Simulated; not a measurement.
# GdOF (R-3m): a vacancy on Gd and three F vacancies

Aim: put a vacancy on Gd and three F vacancies into a supercell of GdOF (R-3m) with 24 atoms, relax the atoms and find what it costs and how the neighbours respond.

Method: DFT PBEsol+U (U_eff = 6 eV on Gd 4f), scalar-relativistic, plane waves, PAW.

2 further runs of the same task are left out: 2 set aside as unsound or not needed. Runs told in other sessions of the task aren't counted.

**1. Starting point**

The cell holds 20 atoms (F5Gd7O8): a = 7.690 Å, b = 7.690 Å, c = 7.791 Å, α = 60.43°, β = 60.43°, γ = 60.00°.

Structure file:

```xyz
20
Lattice="3.8451 -6.6598 0.0000 7.6901 0.0000 0.0000 3.8451 -2.2199 6.4020" Properties=species:S:1:pos:R:3 pbc="T T T"
F     5.7156   -1.0548    0.7033
F     7.6901   -4.4399    0.7049
F     1.9225   -1.1100    0.7049
F     3.8451   -4.4399    0.7049
F     9.6126   -7.7698    5.6971
Gd   11.5352   -6.6598    4.6335
Gd    5.7676   -3.3299    4.6335
Gd    7.6901   -6.6598    4.6335
Gd    5.7676   -5.5499    1.7685
Gd    3.8451   -2.2199    1.7685
Gd    9.6126   -5.5499    1.7685
Gd    7.6901   -2.2199    1.7685
O     9.6083   -3.3630    2.3907
O    11.5352   -6.6598    2.3416
O     5.7676   -3.3299    2.3416
O     7.6901   -6.6598    2.3416
O     5.7676   -5.5499    4.0603
O     3.8636   -2.2387    4.0784
O     9.5859   -5.5261    4.0772
O     7.6770   -2.2517    4.0571
```

The host was relaxed before at PBEsol+U (U_eff = 6 eV on Gd 4f): a = 3.845 Å, b = 3.845 Å, c = 19.206 Å, α = 90.00°, β = 90.00°, γ = 120.00° (conventional cell), 13.662 Å³/atom.

Places, in fractions of the supercell: a vacancy on Gd at (0.259, 0.759, 0.724); a vacancy on F at (0.370, 0.370, 0.890); a vacancy on F at (0.870, 0.870, 0.890); a vacancy on F at (0.370, 0.870, 0.890). Its neighbours start displaced at random, with a spread of 0.04 Å in each coordinate.

**2. Band edges of the host over the zone**

The input, input.yaml:

```yaml
crystal:
  lattice:
    - [1.9225274378, 1.1099717337, 6.401980317]
    - [-1.9225274378, 1.1099717337, 6.401980317]
    - [0.0, -2.2199434675, 6.401980317]
  atoms:
    - { symbol: F, position: [0.3700355027, 0.3700355027, 0.3700355027] }
    - { symbol: F, position: [0.6299644973, 0.6299644973, 0.6299644973] }
    - { symbol: Gd, position: [0.2412550432, 0.2412550432, 0.2412550432], spin: 7.54 }
    - { symbol: Gd, position: [0.7587449568, 0.7587449568, 0.7587449568], spin: 7.54 }
    - { symbol: O, position: [0.121922923, 0.121922923, 0.121922923] }
    - { symbol: O, position: [0.878077077, 0.878077077, 0.878077077] }
basis:
  ecutwfc: 420
  xc_grid: 2
kpoints:
  mp_grid: { grid: [6, 6, 6] }
  band_path: { path: [VBM, CBM], npoints: 2 }
hamiltonian:
  xc: pbesol
  hubbard: { sites: [{ species: Gd, l: f, u_eff: 6.0 }] }
scf:
  occupations: { method: gaussian, width: 0.02 }
  lower_state_search: "off"
output:
  forces: true
  stress: true
  eigenvalues: true
  populations: true
  hubbard: { sites: [{ species: Gd, l: f }] }
magnetization:
  spin_polarized: true
checkpoint:
  read: start.run
  write: ck
  compress: false
  write_wavefunctions: false
  write_every: 100000
```

The run starts from a saved state of the same cell, the folder start.run.

Started as:

```console
> dft run input.yaml --threads 8 --pin off --max-ram 14336MiB --backend cpu --events-out ev --progress --plain --runs-dir out
```

What it wrote:

```text
Warning: checkpoint.read: spin seed differs: saved 007e4098726e…, current af429dc85ced…; the loaded state replaces the seed-built initial guess (but the starting_ns of a DFT+U solve that opens without the state's occupation matrices), so the run may converge into the producing seed's basin, or, where the symmetry group that follows from this deck's starting moments and starting_ns does not hold the saved magnetisation, lose that magnetisation at its first build. Where atoms have moved since the state was saved, this difference can also decide whether moments are moved with them. A self-consistent run of this deck without the state starts from its starting moments and, under a DFT+U term, its starting_ns
Warning: RAYON_NUM_THREADS=8 ignored (pool sized by the plan → 8); use --threads N
basis.fft_grid_basis auto: the FFT boxes are laid along the combinations [[1, 0, -1], [0, 1, -1], [0, 0, 1]] of the cell's own vectors, 3.845, 3.845 and 6.776 Å long. The dense box has 27×27×48 points. Along the cell's own vectors, as sized, it would have 48×48×48, 3.16 times as many. Of the 12 symmetry operations that the crystal satisfies within crystal.symmetry.tolerance (time reversal apart; of a slab, those that keep its plane) the dense box along the cell's own vectors carries 12, and the one as laid loses 8 of those. basis.fft_grid_basis: typed keeps the cell's own vectors: state it where this run's energies or levels are differenced outside the engine with another run's, or held beside a run that keeps those vectors.
F: projections on atomic orbitals take those of the free atom [He] 2s2 2p5, of charge +0.00 (hamiltonian.pseudopotentials.projection_atoms); the dataset's partial waves leave at most 1.6e-8 of an orbital's norm unspanned inside its sphere
Gd: projections on atomic orbitals take those of the free atom [Kr 4d10] 4f7 5s2 5p6 5d1 6s2, of charge +0.00 (hamiltonian.pseudopotentials.projection_atoms); the dataset's partial waves leave at most 2.5e-4 of an orbital's norm unspanned inside its sphere
O: projections on atomic orbitals take those of the free atom [He] 2s2 2p4, of charge +0.00 (hamiltonian.pseudopotentials.projection_atoms); the dataset's partial waves leave at most 1.9e-8 of an orbital's norm unspanned inside its sphere
Engine: dft, x86_64-unknown-linux-gnu
Pseudopotentials: kind: paw
Pseudopotential: F, paw, valence charge 7, recommended cutoff 420 eV (normal), F.paw
Pseudopotential: Gd, paw, valence charge 18, recommended cutoff 420 eV (normal), Gd.paw
Pseudopotential: O, paw, valence charge 6, recommended cutoff 420 eV (normal), O.paw
Functional definition: PBEsol
  exchange = pbesol_x
  correlation = pbesol_c
Crystal: 6 atoms, lattice volume = 81.969 Å³
Basis set: ecut = 420 eV, 1605 PW (Γ), FFT grids on a1−a3, a2−a3, a3, exchange–correlation on 54×54×96 points (8 copies of the dense FFT grid, shifted against one another)
Bands: 47, of which v1, the nominal top of the filled ones, is band 31 counted from 1 (30 counted from 0)
Symmetry: 12 space group operations
Space group: R-3m (ITA 166), of the structure as read, at distance tolerance 4.3e-5 Å
Magnetic group: BNS 166.97 (UNI 1327), of the structure as read, at distance tolerance 4.3e-5 Å
k-points: 32 of 216
Non-local potential: F, projectors of the file, l = 0: 2, l = 1: 2, l = 2: 1
Non-local potential: Gd, projectors of the file, l = 0: 3, l = 1: 2, l = 2: 2, l = 3: 3
Non-local potential: O, projectors of the file, l = 0: 2, l = 1: 2, l = 2: 1
PAW form: soft (Blöchl's): semilocal exchange-correlation on the pseudo side does not see the compensation charge
PAW frozen core: F, regenerated for the run's functional, and the local potential with it (the file was generated under x = pbe(κ = 0.804, μ = 0.2195149727645171), c = pbe(β = 0.06672455060314922))
PAW frozen core: Gd, regenerated for the run's functional, and the local potential with it (the file was generated under x = pbe(κ = 0.804, μ = 0.2195149727645171), c = pbe(β = 0.06672455060314922))
PAW frozen core: O, regenerated for the run's functional, and the local potential with it (the file was generated under x = pbe(κ = 0.804, μ = 0.2195149727645171), c = pbe(β = 0.06672455060314922))
PAW one-centre angular grid: F, 110 points (default); XC on 64 Gauss nodes
PAW one-centre angular grid: Gd, 590 points (default); XC on 64 Gauss nodes
PAW one-centre angular grid: O, 110 points (default); XC on 64 Gauss nodes
Initial density: read from a saved state, or passed on in memory by an earlier SCF of this step, an earlier step, the calling program or the single point that the run made first
Stability of the state it starts from, as read at its close in the collinear treatment: not read negative (Ritz values of 1 − χ₀K, real part plus size of imaginary part, from 0.94 to 1.7, by its mixing steps under the symmetry group of the SCF that read it); its run was given moments
Starting moments: Σ|m| = 15.08 μB on 2 of 6 sites; this step starts from the density that it was given
Initial wavefunctions: pseudopotential atomic-orbital guess
Functional: x = pbesol(κ = 0.804, μ = 0.12345679012345678), c = pbesol(β = 0.046)
iter 1 solved again at ethr=1.52e-8 eV; its pass at ethr=3.10e-3 eV (dr2=9.43e-6 eV) is discarded
SCF iter   1: F=—  HF=-21190.520192 eV  |F-HF|=—  |Δ(HF+E_count)|=         —  Δρ=2.54e-7 (↑1.33e-7 ↓2.54e-7)  dr2=6.07e-11  dr2_m=1.73e-11  M=14.000 μB ∫|m|=14.153 μB  β_m=0.30  ethr=1.52e-8  ⟨swp⟩=4.0  Hψ=20953  notcnv=0
eigensolver tolerance schedule: the retry pair's looser diagonalisation over-reported the residual by 155387.26 of it (diagonalisation noise at 3.22 of the residual, at the tolerance the schedule requests for it); recorded, not acted on — ethr = c·dr2/N_el stays at c = 1.0e-1
preconditioner: auto → Resta (q_TF=auto, 2.604 Å⁻¹)  ε∞=4.9  [insulator: Δε(μ)=4.604 eV  Ē_g=15.772 eV  σ=0.020 eV  W_gap=1.00  n_scr=28 (ndim 8)  ℏωp=31.2 eV  f_vac=0.081  D(μ)=0.00/eV (n_scr^D=0)  ε∞_Penn≈4.9]
spin=Collinear: Resta preconditioning applied to the charge; magnetization (m = ρ↑ − ρ↓) channel mixes plain (no charge-response kernel on spin).
SCF iter   2: F=-21190.520192 eV  HF=-21190.520192 eV  |F-HF|=1.46e-11  |Δ(HF+E_count)|=   6.56e-9  Δρ=1.06e-7 (↑5.63e-8 ↓1.06e-7)  dr2=2.01e-11  dr2_m=7.70e-13  M=14.000 μB ∫|m|=14.153 μB  ethr=1.00e-12  ⟨swp⟩=6.5  Hψ=11052  notcnv=0
SCF 1 converged in 2 iterations: F = -21190.520192 eV  dr2 = 2.01e-11
NSCF: frozen V_eff on 32 k-points
NSCF: frozen V_eff on 32 k-points
NSCF: frozen V_eff on 32 k-points
NSCF: frozen V_eff on 6 k-points
NSCF: frozen V_eff on 7 k-points
NSCF: frozen V_eff on 7 k-points
NSCF: frozen V_eff on 7 k-points
NSCF: frozen V_eff on 14 k-points
NSCF: frozen V_eff on 12 k-points
NSCF: frozen V_eff on 13 k-points
NSCF: frozen V_eff on 20 k-points
NSCF: frozen V_eff on 13 k-points
NSCF: frozen V_eff on 20 k-points
NSCF: frozen V_eff on 12 k-points
NSCF: frozen V_eff on 6 k-points
NSCF: frozen V_eff on 6 k-points
NSCF: frozen V_eff on 3 k-points
SCF converged after 2 iterations
Magnetization: 14.0000 μB (38.0000 up, 24.0000 down)
Absolute magnetization: 14.1532 μB (∫|ρ↑−ρ↓|, with the PAW one-centre terms)
Spin contamination: 0.0135 ħ² per cell (⟨S²⟩ above its minimum at these occupations)
Per-site moments (μB) at R_I (Å): [(-0.00068306379417148, 1.0153944252744629), (-0.0006830637941731747, 1.0153944252744629), (6.8511031676553005, 0.9454028323240187), (6.8511031676553005, 0.9454028323240184), (-0.029788716242237716, 0.9454028323240187), (-0.029788716242237053, 0.9454028323240184)]
Free energy (F): -21190.520192 eV
Harris-Foulkes:  -21190.520192 eV  (|F-HF|=1.46e-11)
Internal energy: -21190.520192 eV  (E = F + TS)
E sigma→0 (E₀):  -21190.520192 eV
Fermi energy:    12.342414 eV
--- Per-component energies (eV) ---
  E_band       = -39.655785
  E_kinetic    = 1574.918906
  E_local      = -5466.548706  (includes V_loc(G=0)·N_el)
  E_nonlocal   = 823.395566
  E_hartree    = 2191.511211
  E_xc         = -771.325224
  E_vxc        = -901.226113  (∫ρ·V_xc dr)
  E_hubbard    = 0.308821  (on-site DFT+U / exact-exchange correction)
  E_vhub       = -41.652684  (the Hubbard potential's part of the band-sum identity)
  E_paw        = -13383.681720  (= ΣΔE_a)
  E_vpaw       = -411.574026  (= ΣTr[D̂ρ^β])
  E_aug_tail   = 0.008958  (compensation charges beyond the density's cutoff)
  E_ewald      = -6160.585807
  E_core_change = 1.477803  (= ΣΔE_core)
  E_smearing   = -0.000000  (= −TS)
  E_closure    = -0.000000  (closes the sum)
  Σ components = -21190.520192   (vs F -21190.520192, Δ=0.00e0)
--- Forces (eV/Å), atoms counted from 1 ---
  atom   1  F      0.00000000    -0.00000000     0.00062080
  atom   2  F      0.00000000     0.00000000    -0.00062080
  atom   3  Gd     0.00000000    -0.00000000     0.00055887
  atom   4  Gd     0.00000000     0.00000000    -0.00055887
  atom   5  O      0.00000000     0.00000000    -0.00061744
  atom   6  O      0.00000000    -0.00000000     0.00061744
  max |Σ_I F_I| component: 1.16e-18 eV/Å
--- Stress (GPa, compression-positive) ---
       -0.009075       0.000000       0.000000
        0.000000      -0.009075      -0.000000
        0.000000      -0.000000      -0.001637
  P = ⅓ Tr σ = -0.0066 GPa (-0.066 kbar)
--- Band table (eV; the first three rows and the last of 64) ---
  k-point 0 ↑: bands = ["-32.2717", "-32.2234", "-12.5317", "-11.5848", "-9.8735", "-9.6109", "-9.6109", "-9.5095", "-9.5095", "-9.5061", "-5.3196", "-4.9742", "4.8459", "4.9517", "4.9517", "5.0122", "5.0122", "5.0212", "5.1698", "5.1916", "5.1916", "5.2051", "5.2051", "5.2308", "5.2347", "5.3123", "5.6884", "5.6884", "5.7668", "6.4450", "6.4450", "6.6678", "8.4279", "8.6113", "8.6113", "9.1212", "9.1212", "9.9446", "15.0652", "15.8850", "15.8850", "16.5577", "16.5577", "17.4823", "17.6028", "19.8373", "19.8373"]
  k-point 1 ↑: bands = ["-32.2619", "-32.2197", "-12.4975", "-11.7205", "-10.2119", "-9.7034", "-9.6386", "-9.5385", "-9.5265", "-9.2451", "-5.1226", "-4.8698", "4.8786", "4.9180", "4.9639", "5.0216", "5.0385", "5.0447", "5.1565", "5.1689", "5.1730", "5.1795", "5.1920", "5.1978", "5.2188", "5.2193", "5.6786", "5.8187", "6.0448", "6.4548", "6.6808", "6.6908", "8.3092", "8.5044", "8.6865", "9.0083", "9.2485", "9.8329", "15.7629", "15.8764", "15.9819", "16.1165", "16.7828", "17.7023", "18.4547", "19.5743", "19.6856"]
  k-point 2 ↑: bands = ["-32.2401", "-32.2143", "-12.4295", "-11.9944", "-10.4553", "-10.0089", "-9.6932", "-9.5959", "-9.4713", "-9.1151", "-4.7479", "-4.6359", "4.8673", "4.9533", "4.9941", "5.0354", "5.0677", "5.0946", "5.0981", "5.0983", "5.1392", "5.1533", "5.1768", "5.1872", "5.1935", "5.1989", "5.7868", "5.9584", "5.9954", "6.6360", "6.8665", "7.0539", "7.8783", "8.3928", "8.8781", "9.2632", "9.5616", "9.7329", "15.4242", "16.1056", "16.2601", "17.0009", "17.1554", "18.0369", "18.4652", "18.8478", "19.3067"]
  k-point 31 ↓: bands = ["-29.2321", "-29.1890", "-12.3232", "-11.5636", "-8.5939", "-7.3948", "-7.3948", "-7.3109", "-7.3109", "-6.9847", "-5.3017", "-4.5567", "5.7906", "5.7906", "5.8110", "6.3284", "6.3284", "6.7643", "8.1030", "8.6109", "8.6109", "8.8015", "8.8015", "9.3260", "15.7194", "16.3290", "16.3290", "16.3618", "16.3809", "16.3809", "16.3880", "16.4398", "16.4398", "16.4799", "16.4862", "16.4885", "16.4885", "16.5624", "16.8617", "16.8617", "16.9662", "17.3749", "17.6201", "17.6201", "19.7494", "20.2261", "20.9999"]
Occupation matrices written to <dir>
--- Löwdin populations: 6 sites ---
  site symbol       q [e]    m [muB]
     0      F      7.4273     0.0024
     1      F      7.4273     0.0024
     2     Gd     16.9073     7.0165
     3     Gd     16.9073     7.0165
     4      O      6.6047    -0.0229
     5      O      6.6047    -0.0229
  spilling = 0.001955 (of n_electrons = 62.000000)
--- Occupation matrices: 2 shells (run DFT+U table (all-electron-ortho-atomic); ε = 2.54e-5) ---
  Gd2 f_4F: site group C3v (3m)
  Gd2 f_4F up     Tr n = 6.9966  λ = 0.999 0.999 1.000 1.000 1.000 1.000 1.000  [y(3x2-y2) 0.83 A1(1.00) | z3 0.83 A1(1.00) | 2× z(x2-y2) 0.27 E(1.00) | 2× xz2 0.27 E(1.00) | x(x2-3y2) 1.00 A2(1.00)]
  Gd2 f_4F dn     Tr n = 0.0485  λ = 0.005 0.005 0.005 0.006 0.006 0.006 0.016  [2× z(x2-y2) 0.33 E(1.00) | x(x2-3y2) 1.00 A2(1.00) | 2× xz2 0.33 E(1.00) | y(3x2-y2) 0.59 A1(1.00) | z3 0.59 A1(1.00)]
  Gd3 f_4F: site group C3v (3m)
  Gd3 f_4F up     Tr n = 6.9966  λ = 0.999 0.999 1.000 1.000 1.000 1.000 1.000  [y(3x2-y2) 0.83 A1(1.00) | z3 0.83 A1(1.00) | 2× z(x2-y2) 0.27 E(1.00) | 2× xz2 0.27 E(1.00) | x(x2-3y2) 1.00 A2(1.00)]
  Gd3 f_4F dn     Tr n = 0.0485  λ = 0.005 0.005 0.005 0.006 0.006 0.006 0.016  [2× z(x2-y2) 0.33 E(1.00) | x(x2-3y2) 1.00 A2(1.00) | 2× xz2 0.33 E(1.00) | y(3x2-y2) 0.59 A1(1.00) | z3 0.59 A1(1.00)]
  Tr n, λ and their labels are of the run-group-symmetrised matrices; stabiliser: 12 of 24 elements of G0×{1,Θ} (closed), max defect 3.6e-15 at τ = 5.4e-6
```

Run time: 4.5 s. Hardware: 8 threads of Intel Xeon 6975P-C (Granite Rapids), shared host; peak memory 0.73 GiB.

This gives: volume 13.662 Å³/atom, pressure -0.01 GPa, mesh gap 4.60 eV, spin moments in the atoms' spheres Gd 6.85 μB.

The search over the zone gives a gap of 4.60 eV.

(Part 1 of 3 ends here.)
